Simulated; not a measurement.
**The first electron to leave Cu¹¹⁺**

Aim: remove one electron from each of the outer sub-shells of Cu¹¹⁺ ([Ar]) in turn, let the ion relax, and find the cheapest removal. The parent's configuration is the lowest that an earlier search found at this level.

Method: scalar-relativistic Kohn-Sham, PBEsol, spin-polarised, spherical densities, finite nucleus; open shells are filled with parallel spins first. Code: a radial shooting solver on a logarithmic mesh, Libxc functionals.

3 further runs of the same task are left out: 3 set aside as unsound or not needed.

### Step 1. What is computed

```
element            : copper (Z = 29)
charge             : +11
electrons          : 18
configuration      : [Ar]
nuclear rms radius : 3.8823 fm
```

Outer shells as boxes (Hund's rule):

Cu¹¹⁺
```
[Ne] core
3s [↑↓]
3p [↑↓][↑↓][↑↓]
```

In the logs a row gives level, spin channel, occupation and eigenvalue; Etot, Ekin, Encl (electron-nucleus), Eh (Hartree) and Exc are energies, all in hartree; err is the last residual, it the number of iterations.

### Step 2. The parent, Cu¹¹⁺

From an earlier run at this level the parent has E = -1605.247040 hartree and these outer levels (eV):

```csv
level,occupation,energy (eV)
1s,2,-9163.6
2s,2,-1389.6
2p,6,-1244.7
3s,2,-395.88
3p,6,-351.33
```

### Step 3. Remove 3p: [Ne] 3s2 3p5

Input:

```text
Z 29
configuration [Ne] 3s2 3p5
relativity scalar-relativistic
functional pbe_sol,pbe_sol
spin polarised
nucleus finite rms 3.8823 fm
c 137.035999084
```

Standard output:

```text
1s      1   1.0000        -338.57425469
2s      1   1.0000         -52.71017351
2p      1   3.0000         -47.41374858
3s      1   1.0000         -15.87934672
3p      1   3.0000         -14.24303467
1s      2   1.0000        -338.54370120
2s      2   1.0000         -52.68548903
2p      2   3.0000         -47.37924990
3s      2   1.0000         -15.77990611
3p      2   2.0000         -14.14414316
Etot -1591.7230386080746
Ekin 1616.8025234862937
Encl -3592.970370797895
Eh 438.9614849649259
Exc -54.51667626139897
err 1.619387581313269e-09
it 13
```

E − E(parent) = 368.01 eV.

### Step 4. Remove 3s: [Ne] 3s1 3p6

Settings, as their differences from step 3:

```diff
@@ -1,3 +1,3 @@
 Z 29
-configuration [Ne] 3s2 3p5
+configuration [Ne] 3s1 3p6
 relativity scalar-relativistic
```

Standard output:

```text
1s      1   1.0000        -338.53222876
2s      1   1.0000         -52.69527500
2p      1   3.0000         -47.38679450
3s      1   1.0000         -15.87947325
3p      1   3.0000         -14.24105301
1s      2   1.0000        -338.49798011
2s      2   1.0000         -52.66542674
2p      2   3.0000         -47.35712498
3s      2   0.0000         -15.77577603
3p      2   3.0000         -14.14119823
Etot -1590.0875976904956
Ekin 1615.0237842737467
Encl -3589.8676358988214
Eh 439.2443298223244
Exc -54.48807588774551
err 3.0954405450325025e-09
it 13
```

E − E(parent) = 412.51 eV.

### Step 5. Remove 2p: [He] 2s2 2p5 3s2 3p6

Settings, as their differences from step 4:

```diff
@@ -1,3 +1,3 @@
 Z 29
-configuration [Ne] 3s1 3p6
+configuration [He] 2s2 2p5 3s2 3p6
 relativity scalar-relativistic
```

Standard output:

```text
1s      1   1.0000        -341.67531916
2s      1   1.0000         -54.51232942
2p      1   3.0000         -49.47525796
3s      1   1.0000         -16.20532739
3p      1   3.0000         -14.59655906
1s      2   1.0000        -341.50563913
2s      2   1.0000         -54.24213439
2p      2   2.0000         -49.15621608
3s      2   1.0000         -16.17356035
3p      2   3.0000         -14.55937764
Etot -1557.8203971533756
Ekin 1582.6988535520122
Encl -3503.483333963492
Eh 415.43760863563466
Exc -52.47352537753054
err 1.996401546283861e-09
it 13
```

E − E(parent) = 1290.5 eV.

### Step 6. Remove 2s: [He] 2s1 2p6 3s2 3p6

Settings, as their differences from step 5:

```diff
@@ -1,3 +1,3 @@
 Z 29
-configuration [He] 2s2 2p5 3s2 3p6
+configuration [He] 2s1 2p6 3s2 3p6
 relativity scalar-relativistic
```

Standard output:

```text
1s      1   1.0000        -341.13803260
2s      1   1.0000         -54.33356244
2p      1   3.0000         -49.17645211
3s      1   1.0000         -16.18447587
3p      1   3.0000         -14.56282816
1s      2   1.0000        -340.95072436
2s      2   0.0000         -54.02224373
2p      2   3.0000         -48.90341092
3s      2   1.0000         -16.15305704
3p      2   3.0000         -14.53704780
Etot -1552.7152202797788
Ekin 1576.86072170866
Encl -3495.546896437312
Eh 418.62967719151027
Exc -52.65872274263704
err 1.043114081365524e-09
it 14
```

E − E(parent) = 1429.5 eV.

### Step 7. Summary of results

```csv
case,final configuration,Δ-SCF (eV),−ε of the level emptied (eV)
remove 3p,[Ne] 3s2 3p5,368.01,351.33
remove 3s,[Ne] 3s1 3p6,412.51,395.88
remove 2p,[He] 2s2 2p5 3s2 3p6,1290.5,1244.7
remove 2s,[He] 2s1 2p6 3s2 3p6,1429.5,1389.6
```

What this shows: Removal from 3p costs least (368.01 eV), ahead of 3s (412.51 eV). 3p is also the highest occupied level of the parent. NIST lists 367 eV (semi-empirical), between the same two configurations. Open shells are spherical and high-spin; term and fine-structure splittings are not resolved.

Timing: 5 timed runs behind this took 0.13 s of wall time each, on one thread (processor not recorded).
